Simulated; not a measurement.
**LaGaO3 (R-3c): melt, quench and glass**

What does a liquid and a glass of the formula of LaGaO3 (R-3c) look like? Random packing, a short run at 3300 K, a quench and a relaxation.

Method: DFT PBE, scalar-relativistic, plane waves, PAW.

1 further run of the same task is left out (set aside as unsound or not needed).

## Step 1: Starting point

The cell holds 20 atoms (Ga4La4O12): a = 6.540 Å, b = 6.540 Å, c = 6.540 Å, α = 90.00°, β = 90.00°, γ = 90.00°.

The coordinates of this cell stand in the input of its own run.

The host was relaxed before at PBE: a = 5.595 Å, b = 5.595 Å, c = 13.461 Å, α = 90.00°, β = 90.00°, γ = 120.00° (conventional cell), 12.164 Å³/atom.

## Step 2: Relaxing the overlaps of the random packing

input.yaml reads:

```yaml
crystal:
  lattice:
    - [6.5403547477, 0.0, 0.0]
    - [0.0, 6.5403547477, 0.0]
    - [0.0, 0.0, 6.5403547477]
  atoms:
    - { symbol: Ga, position: [0.5712947818, 0.9035015435, 0.3677763203] }
    - { symbol: Ga, position: [0.8293938692, 0.508258905, 0.4973846274] }
    - { symbol: Ga, position: [0.0958440968, 0.0010663154, 0.8143892925] }
    - { symbol: Ga, position: [0.2816853571, 0.52679437, 0.9452216838] }
    - { symbol: La, position: [0.758740039, 0.392167005, 0.9701106278] }
    - { symbol: La, position: [0.3518550074, 0.5497969525, 0.4047273632] }
    - { symbol: La, position: [0.1291057951, 0.1671426294, 0.3137259022] }
    - { symbol: La, position: [0.6238056195, 0.8075235978, 0.8645933023] }
    - { symbol: O, position: [0.4298392403, 0.2796702799, 0.5624851883] }
    - { symbol: O, position: [0.7177112102, 0.1293167181, 0.1591105613] }
    - { symbol: O, position: [0.0231184545, 0.922704043, 0.0396033291] }
    - { symbol: O, position: [0.8973755994, 0.2022201021, 0.5724271873] }
    - { symbol: O, position: [0.5077252248, 0.7445294616, 0.5692941616] }
    - { symbol: O, position: [0.7411452989, 0.652675287, 0.1559504439] }
    - { symbol: O, position: [0.2915366246, 0.1539717433, 0.8801777463] }
    - { symbol: O, position: [0.0507129307, 0.7546453464, 0.4260301621] }
    - { symbol: O, position: [0.1807950044, 0.5102650457, 0.7053224079] }
    - { symbol: O, position: [0.2937606638, 0.3759578563, 0.1719344792] }
    - { symbol: O, position: [0.3779964098, 0.7984597024, 0.2308645769] }
    - { symbol: O, position: [0.8716556445, 0.6451510843, 0.8239314732] }
basis:
  ecutwfc: 420
kpoints:
  mp_grid: { grid: [1, 1, 1] }
hamiltonian:
  xc: pbe
scf:
  occupations: { method: gaussian, width: 0.1 }
  convergence: { dr2_threshold: 0.0001 }
output:
  forces: true
  stress: false
  eigenvalues: true
relax:
  adjacent_minimum: "off"
  f_tol: 0.3
  max_steps: 10
```

The run is started by

```bash
$ dft run input.yaml --threads 8 --pin off --max-ram 14336MiB --backend cpu --events-out ev --progress --plain --runs-dir out
```

The program printed:

```text
Warning: scf.convergence.dr2_threshold = 1e-4 eV is looser than this run's default, which is 1e-7 eV or tighter. The error in the forces grows as the threshold's square root, so leave the key out unless less accurate forces are enough
Warning: RAYON_NUM_THREADS=8 ignored (pool sized by the plan → 8); use --threads N
Engine: dft, aarch64-unknown-linux-gnu
Pseudopotentials: kind: paw
Pseudopotential: Ga, paw, valence charge 13, recommended cutoff 420 eV (normal), Ga.paw
Pseudopotential: La, paw, valence charge 11, recommended cutoff 420 eV (normal), La.paw
Pseudopotential: O, paw, valence charge 6, recommended cutoff 420 eV (normal), O.paw
Functional definition: PBE
  parameter kappa = 0.804
  parameter beta = 0.06672455060314922
  exchange = pbe_x(kappa = kappa, mu = beta*pi^2/3)
  correlation = pbe_c(beta = beta)
Crystal: 20 atoms, lattice volume = 279.772 Å³
Basis set: ecut = 420 eV, 5449 PW (Γ), exchange–correlation on 90×90×90 points (8 copies of the dense FFT grid, shifted against one another)
Bands: 104, of which v1, the nominal top of the filled ones, is band 84 counted from 1 (83 counted from 0)
Symmetry: 1 space group operations
Space group: P1 (ITA 1), of the structure as read, at distance tolerance 6.5e-5 Å
k-points: 1
Non-local potential: Ga, projectors of the file, l = 0: 2, l = 1: 2, l = 2: 3, l = 3: 1
Non-local potential: La, projectors of the file, l = 0: 3, l = 1: 2, l = 2: 2, l = 3: 3
Non-local potential: O, projectors of the file, l = 0: 2, l = 1: 2, l = 2: 1
PAW form: soft (Blöchl's): semilocal exchange-correlation on the pseudo side does not see the compensation charge
PAW one-centre angular grid: Ga, 590 points (default); XC on 64 Gauss nodes
PAW one-centre angular grid: La, 590 points (default); XC on 64 Gauss nodes
PAW one-centre angular grid: O, 110 points (default); XC on 64 Gauss nodes
Initial density: superposition of atomic densities (neutral atoms: chi_scale 0, normalization atom), corrected by the library's trained network
Initial wavefunctions: pseudopotential atomic-orbital guess
Functional: x = pbe(κ = 0.804, μ = 0.2195149727645171), c = pbe(β = 0.06672455060314922)
SCF iter   1: F=—  HF=-46931.651678 eV  |F-HF|=—  |Δ(HF+E_count)|=         —  Δρ=2.59e-2  dr2=2.01e0  ethr=1.77e-3  ⟨swp⟩=5.0  Hψ=407  notcnv=0  defer=8
preconditioner: auto → LDOS  [insulator: Δε(μ)=0.193 eV  Ē_g=13.103 eV  σ=0.100 eV  W_gap=0.83  n_scr=80 (ndim 8)  ℏωp=28.1 eV  f_vac=0.013  D(μ)=8.87/eV (n_scr^D=80)  ε∞_Penn≈5.6  β→1.0]
SCF iter   2: F=—  HF=-46931.541471 eV  |F-HF|=—  |Δ(HF+E_count)|=   1.10e-1  Δρ=2.29e-2  dr2=1.18e0  ethr=1.19e-3  ⟨swp⟩=3.0  Hψ=168  notcnv=0  defer=13
preconditioner: auto → Kerker (q_TF=auto, 2.506 Å⁻¹)  [metal: Δε(μ)=0.007 eV  Ē_g=13.003 eV  σ=0.100 eV  W_gap=0.04  n_scr=80 (ndim 8)  ℏωp=28.1 eV  f_vac=0.010  D(μ)=22.54/eV (n_scr^D=250)  β→0.5]
SCF iter   3: F=—  HF=-46931.379275 eV  |F-HF|=—  |Δ(HF+E_count)|=   1.62e-1  Δρ=1.01e-2  dr2=2.97e-1  ethr=7.01e-4  ⟨swp⟩=3.0  Hψ=123  notcnv=0  defer=13
SCF iter   4: F=—  HF=-46931.362871 eV  |F-HF|=—  |Δ(HF+E_count)|=   1.64e-2  Δρ=3.36e-3  dr2=3.91e-2  ethr=1.77e-4  ⟨swp⟩=1.0  Hψ=120  notcnv=0  defer=13
SCF iter   5: F=—  HF=-46931.359111 eV  |F-HF|=—  |Δ(HF+E_count)|=   3.76e-3  Δρ=2.10e-3  dr2=1.02e-2  ethr=2.33e-5  ⟨swp⟩=2.0  Hψ=166  notcnv=0  defer=13
SCF iter   6: F=—  HF=-46931.358269 eV  |F-HF|=—  |Δ(HF+E_count)|=   8.42e-4  Δρ=5.81e-4  dr2=2.05e-3  ethr=6.07e-6  ⟨swp⟩=2.0  Hψ=96  notcnv=0  defer=13
SCF iter   7: F=—  HF=-46931.358066 eV  |F-HF|=—  |Δ(HF+E_count)|=   2.04e-4  Δρ=3.45e-4  dr2=5.35e-4  ethr=1.22e-6  ⟨swp⟩=2.0  Hψ=185  notcnv=0  defer=13
SCF iter   8: F=—  HF=-46931.357957 eV  |F-HF|=—  |Δ(HF+E_count)|=   1.09e-4  Δρ=2.13e-4  dr2=1.74e-4  ethr=3.18e-7  ⟨swp⟩=2.0  Hψ=166  notcnv=0  defer=13
SCF iter   9: F=-46931.357917 eV  HF=-46931.357933 eV  |F-HF|=1.54e-5  |Δ(HF+E_count)|=   2.46e-5  Δρ=7.19e-5  dr2=2.97e-5  ethr=5.95e-8  ⟨swp⟩=13.0  Hψ=546  notcnv=0
SCF 1 converged in 9 iterations: F = -46931.357917 eV  dr2 = 2.97e-5
relax step   1: F+E_penalty+E_count = -46931.35791729 eV  Δ(F+E_penalty+E_count) = +0.000e0 eV  max|allowed force component| = 8.729e0 eV/Å  Δτ_max = 0.0000 Å  (9 SCF iters, accepted)
[... 14 lines left out ...]
relax step   2: F+E_penalty+E_count = -46938.93319475 eV  Δ(F+E_penalty+E_count) = -7.575e0 eV  max|allowed force component| = 5.915e0 eV/Å  Δτ_max = 0.1948 Å  (9 SCF iters, accepted)
[... 23 lines left out ...]
relax step   4: F+E_penalty+E_count = -46947.25136655 eV  Δ(F+E_penalty+E_count) = -3.048e0 eV  max|allowed force component| = 1.415e0 eV/Å  Δτ_max = 0.1949 Å  (9 SCF iters, accepted)
[... 1 line left out ...]
relax step   6: F+E_penalty+E_count = -46950.79040842 eV  Δ(F+E_penalty+E_count) = -1.704e0 eV  max|allowed force component| = 1.484e0 eV/Å  Δτ_max = 0.1957 Å  (11 SCF iters, accepted)
[... 1 line left out ...]
relax step   8: F+E_penalty+E_count = -46952.74497189 eV  Δ(F+E_penalty+E_count) = -8.672e-1 eV  max|allowed force component| = 1.227e0 eV/Å  Δτ_max = 0.1953 Å  (8 SCF iters, accepted)
[... 21 lines left out ...]
relax step  10: F+E_penalty+E_count = -46953.76108632 eV  Δ(F+E_penalty+E_count) = -8.677e-2 eV  max|allowed force component| = 4.956e0 eV/Å  Δτ_max = 0.1947 Å  (7 SCF iters, accepted)
Step failed. What follows is not a result of the run: it is the report of the last solve that finished, which converged after 7 SCF iterations.
Free energy (F): -46953.761086 eV
Harris-Foulkes:  -46953.761094 eV  (|F-HF|=7.32e-6)
Internal energy: -46953.761086 eV  (E = F + TS)
E sigma→0 (E₀):  -46953.761086 eV
Fermi energy:    10.726872 eV
--- Per-component energies (eV) ---
  E_band       = -176.280775
  E_kinetic    = 3361.844655
  E_local      = -14048.120974  (includes V_loc(G=0)·N_el)
  E_nonlocal   = 2685.041963
  E_hartree    = 6077.203160
  E_xc         = -1725.505971
  E_vxc        = -1961.332910  (∫ρ·V_xc dr)
  E_paw        = -31543.360980  (= ΣΔE_a)
  E_vpaw       = -2368.068424  (= ΣTr[D̂ρ^β])
  E_aug_tail   = 0.028528  (compensation charges beyond the density's cutoff)
  E_ewald      = -11760.891469
  E_smearing   = -0.000000  (= −TS)
  E_closure    = -0.000000  (closes the sum)
  Σ components = -46953.761086   (vs F -46953.761086, Δ=0.00e0)
--- Forces (eV/Å), atoms counted from 1 ---
  atom   1  Ga     0.51577228     0.83466723    -0.07198394
  atom   2  Ga    -0.32273305    -0.06452265     0.08636696
  atom   3  Ga    -0.08901874     0.33971527     1.05130109
  atom   4  Ga    -0.17265955    -0.25565500    -0.01304738
  atom   5  La     0.14348146     0.12602612    -0.20821441
  atom   6  La     0.05252310    -0.11273362     0.11153518
  atom   7  La     0.51183895     0.21958849    -0.05890991
  atom   8  La    -0.25795809     0.04444957    -0.21192397
  atom   9  O      2.14587169     1.48485651    -4.95566600
  atom  10  O     -0.06118860    -0.17768212    -0.17265099
  atom  11  O      0.07025024    -0.03910443     0.33967201
  atom  12  O     -0.36307813     0.02307186     0.07193540
  atom  13  O     -0.18677663     0.16834918     0.10395524
  atom  14  O      0.15719466     0.02559886     0.28131013
  atom  15  O     -2.17438389    -1.72680976     4.68431626
  atom  16  O      0.04490513    -0.95464656    -0.84059270
  atom  17  O     -0.19413876     0.08831003    -0.29204906
  atom  18  O      0.08971326    -0.01447053    -0.16689536
  atom  19  O     -0.14526733    -0.13900617     0.19145287
  atom  20  O      0.23884821     0.12802008     0.07638576
  max |Σ_I F_I| component: 6.30e-3 eV/Å
--- Band table (eV) ---
[... 1 line left out ...]
End of that report.
Error: geometry relaxation did not converge after 10 steps: max|allowed force component| = 4.96e0 eV/Å (threshold 3.0e-1). Raise `relax.max_steps` over both its present limit and 10, loosen `relax.f_tol`, or start from a geometry closer to equilibrium. Where this run's directory can be resumed (`checkpoint.write`), a resume goes on for up to `relax.max_steps` more
```

It took 10 s on 8 threads of Arm Neoverse V1, shared host; peak memory 0.47 GiB.

Step by step:

```tsv
step	energy from step 1 (eV/cell)	largest force component (eV/Å)
1	0.0000	8.7291
2	-7.5753	5.9152
3	-12.8454	3.6199
4	-15.8934	1.4149
5	-17.7281	2.0601
6	-19.4325	1.4842
7	-20.5199	1.1183
8	-21.3871	1.2268
9	-22.3164	1.6250
10	-22.4032	4.9560
```

Step 1 is the start. After 10 steps the program gave up without meeting its thresholds.

The largest move, 1.04 Å, is shared by several atoms, O15 among them.

## Step 3: The hot run at 3300 K

input.yaml reads:

```yaml
crystal:
  lattice:
    - [6.5403547477, 0.0, 0.0]
    - [0.0, 6.5403547477, 0.0]
    - [0.0, 0.0, 6.5403547477]
  atoms:
    - { symbol: Ga, position: [0.5874219592, 0.9974478834, 0.4402811638] }
    - { symbol: Ga, position: [0.8958978872, 0.5749524521, 0.5351414617] }
    - { symbol: Ga, position: [0.0763056469, 0.0306179111, 0.7024366685] }
    - { symbol: Ga, position: [0.2861980844, 0.4943880148, 0.9030523921] }
    - { symbol: La, position: [0.7662596592, 0.3294333539, 0.9742760517] }
    - { symbol: La, position: [0.376689812, 0.5642094569, 0.3964219221] }
    - { symbol: La, position: [0.0909154049, 0.0778254421, 0.2711349871] }
    - { symbol: La, position: [0.641766565, 0.8404434028, 0.9617883498] }
    - { symbol: O, position: [0.4205557812, 0.2017104654, 0.566217299] }
    - { symbol: O, position: [0.7287103198, 0.0900026104, 0.2229651229] }
    - { symbol: O, position: [-0.0187388918, 0.9906821954, -0.0457332991] }
    - { symbol: O, position: [0.8694870874, 0.1944295148, 0.5937190183] }
    - { symbol: O, position: [0.5943633258, 0.7753932616, 0.5984398631] }
    - { symbol: O, position: [0.7341026879, 0.54980718, 0.2763665076] }
    - { symbol: O, position: [0.3694287379, 0.1200301865, 0.7449178505] }
    - { symbol: O, position: [0.0683160191, 0.8255168425, 0.5130070355] }
    - { symbol: O, position: [0.1623931791, 0.4700329139, 0.648983146] }
    - { symbol: O, position: [0.1422069652, 0.4116981576, 0.1389010283] }
    - { symbol: O, position: [0.3909858255, 0.8857022629, 0.2159459318] }
    - { symbol: O, position: [0.8418304836, 0.6014945904, 0.816798508] }
basis:
  ecutwfc: 420
kpoints:
  mp_grid: { grid: [1, 1, 1] }
hamiltonian:
  xc: pbe
scf:
  occupations: { method: gaussian, width: 0.1 }
  convergence: { dr2_threshold: 1.0e-06 }
output:
  forces: true
  stress: true
  eigenvalues: true
md:
  timestep: 2.0
  n_steps: 240
  ensemble: nvt_langevin
  friction: 0.04
  temperature: 3300
  initial_velocities: maxwell_boltzmann
  seed: 489483
```

The run is started by

```bash
$ dft run input.yaml --threads 8 --pin off --max-ram 14336MiB --backend cpu --events-out ev --progress --plain --runs-dir out
```

The program printed, cut to the lines that bear on the results:

```text
Warning: md: disabling space-group detection — thermal motion breaks the input geometry's symmetry, so no spatial operation reduces the k-mesh or symmetrises the density; time reversal is kept, so that k and −k are solved as one point where they differ and the mesh holds both, and exact [...]
Warning: scf.convergence.dr2_threshold = 1e-6 eV is looser than this run's default, which is 1e-7 eV or tighter. The error in the forces grows as the threshold's square root, so leave the key out unless less accurate forces are enough
Warning: output.stress: scf.convergence.dr2_threshold = 1e-6 eV is looser than the 2e-9 eV advised for a printed stress (1e-10 eV for each atom of the cell: 20). What an SCF threshold leaves in a stress goes as its square root, and in the free energy as the threshold itself, and one [...]
Warning: RAYON_NUM_THREADS=8 ignored (pool sized by the plan → 8); use --threads N
[...]
md step     0: t =     0.00 fs  T =  3135.0 K  F+E_penalty+E_count = -46953.76110465 eV  E_kin = 8.104602 eV  P_inst = 15.3092 GPa  (8 SCF iters)
[...]
md step     9: t =    18.00 fs  T =  1960.7 K  F+E_penalty+E_count = -46951.28393698 eV  E_kin = 5.068763 eV  P_inst = 14.8899 GPa  (7 SCF iters)
[...]
md step    18: t =    36.00 fs  T =  3025.7 K  F+E_penalty+E_count = -46948.71212296 eV  E_kin = 7.821940 eV  P_inst = 23.2652 GPa  (7 SCF iters)
[...]
md step    27: t =    54.00 fs  T =  2523.1 K  F+E_penalty+E_count = -46947.37995581 eV  E_kin = 6.522610 eV  P_inst = 22.2416 GPa  (7 SCF iters)
[...]
md step    36: t =    72.00 fs  T =  3340.9 K  F+E_penalty+E_count = -46949.26155513 eV  E_kin = 8.636854 eV  P_inst = 17.3328 GPa  (7 SCF iters)
md step    37: t =    74.00 fs  T =  3530.6 K  F+E_penalty+E_count = -46949.61701291 eV  E_kin = 9.127190 eV  P_inst = 17.5980 GPa  (7 SCF iters)
```

## Step 4: More of the same log: melt, thermostat set to 3300 K

Output, continued, cut to the lines that bear on the results:

```text
md step    38: t =    76.00 fs  T =  3652.9 K  F+E_penalty+E_count = -46949.97066197 eV  E_kin = 9.443503 eV  P_inst = 17.7291 GPa  (7 SCF iters)
[...]
md step    68: t =   136.00 fs  T =  4425.0 K  F+E_penalty+E_count = -46947.64318025 eV  E_kin = 11.439502 eV  P_inst = 16.9321 GPa  (7 SCF iters)
[...]
md step    98: t =   196.00 fs  T =  3573.1 K  F+E_penalty+E_count = -46945.77114434 eV  E_kin = 9.237123 eV  P_inst = 23.9887 GPa  (11 SCF iters)
[...]
md step   128: t =   256.00 fs  T =  3866.5 K  F+E_penalty+E_count = -46950.48621738 eV  E_kin = 9.995580 eV  P_inst = 15.3093 GPa  (8 SCF iters)
[...]
md step   157: t =   314.00 fs  T =  2954.7 K  F+E_penalty+E_count = -46950.65534341 eV  E_kin = 7.638586 eV  P_inst = 12.9574 GPa  (7 SCF iters)
md step   158: t =   316.00 fs  T =  3110.8 K  F+E_penalty+E_count = -46950.31449641 eV  E_kin = 8.042075 eV  P_inst = 13.0886 GPa  (7 SCF iters)
```

## Step 5: More of the same log: melt, thermostat set to 3300 K

The log, continued, cut to the lines that bear on the results:

```text
md step   159: t =   318.00 fs  T =  2645.5 K  F+E_penalty+E_count = -46949.90287275 eV  E_kin = 6.839263 eV  P_inst = 12.6451 GPa  (7 SCF iters)
[...]
md step   179: t =   358.00 fs  T =  2866.6 K  F+E_penalty+E_count = -46950.03768061 eV  E_kin = 7.410773 eV  P_inst = 9.6430 GPa  (7 SCF iters)
[...]
md step   199: t =   398.00 fs  T =  3241.8 K  F+E_penalty+E_count = -46952.41191631 eV  E_kin = 8.380614 eV  P_inst = 10.3658 GPa  (7 SCF iters)
[...]
  atom   7  La    -0.16433803     1.73027903    -0.66831346
  atom   8  La    -0.86215291     0.40497930    -0.14096274
[...]
--- Stress (GPa, compression-positive) ---
        1.766683      -2.433741       5.856845
       -2.433740      16.275136      -4.275289
        5.856844      -4.275288       5.145936
  P = ⅓ Tr σ = 7.7293 GPa (77.293 kbar)
--- Band table (eV) ---
[...]
--- MD trajectory: 240 steps, t = 0.0 → 480.0 fs ---
  final state: T = 4159.8 K   F+E_penalty+E_count = -46951.39172947 eV   E_kin = 10.754001 eV
```

It took 3.9 min on 8 threads of Arm Neoverse V1, shared host; peak memory 0.49 GiB.

## Step 6: What the atoms did

The trajectory, every 13 steps (energies from step 0); msd is the mean square displacement from the start, the centre of mass held:

```tsv
time (fs)	T (K)	potential energy change (meV/atom)	pressure (GPa)	msd O (Å²)	msd Ga (Å²)	msd La (Å²)
0.0	3135	0.0	15.3	0.000	0.000	0.000
26.0	2753	140.3	17.7	0.086	0.027	0.012
52.0	2519	313.3	22.3	0.181	0.058	0.068
78.0	4180	172.2	18.3	0.166	0.082	0.093
104.0	2081	278.7	17.9	0.350	0.176	0.170
130.0	4094	307.8	18.4	0.368	0.239	0.224
156.0	4365	313.0	20.1	0.402	0.442	0.243
182.0	2720	414.5	20.8	0.529	0.642	0.303
208.0	2967	261.1	20.4	0.544	0.812	0.315
234.0	3175	173.2	23.0	0.544	0.858	0.277
260.0	4279	194.8	15.0	0.585	0.807	0.193
286.0	2060	156.8	10.8	0.633	0.600	0.167
312.0	3178	140.1	13.2	0.566	0.645	0.159
338.0	2711	281.8	9.7	0.645	0.694	0.156
364.0	3258	145.8	9.6	0.664	0.718	0.163
390.0	3676	29.9	10.2	0.749	0.799	0.139
416.0	2689	111.1	13.1	0.849	0.569	0.093
442.0	3124	79.2	8.1	0.807	0.426	0.065
468.0	3006	126.7	11.8	1.088	0.584	0.070
480.0	4160	118.5	11.8	1.267	0.643	0.083
```

time (fs), T (K) and a bar:
```
      0.0       3135 #################
     20.0       2006 ###
     42.0       2772 #############
     62.0       3238 ###################
     84.0       3640 ########################
    104.0       2081 ####
    126.0       3448 #####################
    146.0       4131 ##############################
    166.0       4053 #############################
    188.0       3628 #######################
    208.0       2967 ###############
    230.0       3631 #######################
    250.0       3420 #####################
    272.0       2923 ###############
    292.0       2561 ##########
    314.0       2955 ###############
    334.0       1734 
    354.0       3614 #######################
    376.0       2954 ###############
    396.0       3197 ##################
    418.0       2429 #########
    438.0       3356 ####################
    460.0       3469 #####################
    480.0       4160 ##############################
```

Bonds that form or break, judged by distance (formed within 1.15 times the sum of covalent radii and held on average over 12 fs, broken when stretched by half; pairs already stretched at the start don't count as bonds):

```tsv
time (fs)	bond	event
162.0	O9–O15	breaks
```

Pair distribution over the second half of the run:

```tsv
r (Å)	g O–O	g Ga–O	g La–O
0.68	0.00	0.00	0.00
0.84	0.00	0.00	0.00
1.00	0.00	0.00	0.00
1.16	0.00	0.00	0.00
1.32	0.00	0.00	0.00
1.48	0.00	0.02	0.00
1.64	0.00	0.99	0.00
1.80	0.00	3.98	0.00
1.96	0.02	3.83	0.23
2.12	0.07	2.09	1.75
2.28	0.38	1.02	2.95
2.44	0.95	0.66	2.75
2.60	1.48	0.71	2.11
2.76	1.86	0.64	1.60
2.92	1.98	0.72	1.03
3.08	1.87	0.71	0.75
```

First peaks of g(r) (not always the tallest), and, where a minimum follows, the mean number of second-named atoms round a first-named one up to the next minimum:

```tsv
pair	peak (Å)	height	minimum (Å)	neighbours
O–O	2.84	2.0	-	-
Ga–O	1.88	4.4	2.44	4.1
La–O	2.36	3.2	-	-
```

[end of part 1 of 4]
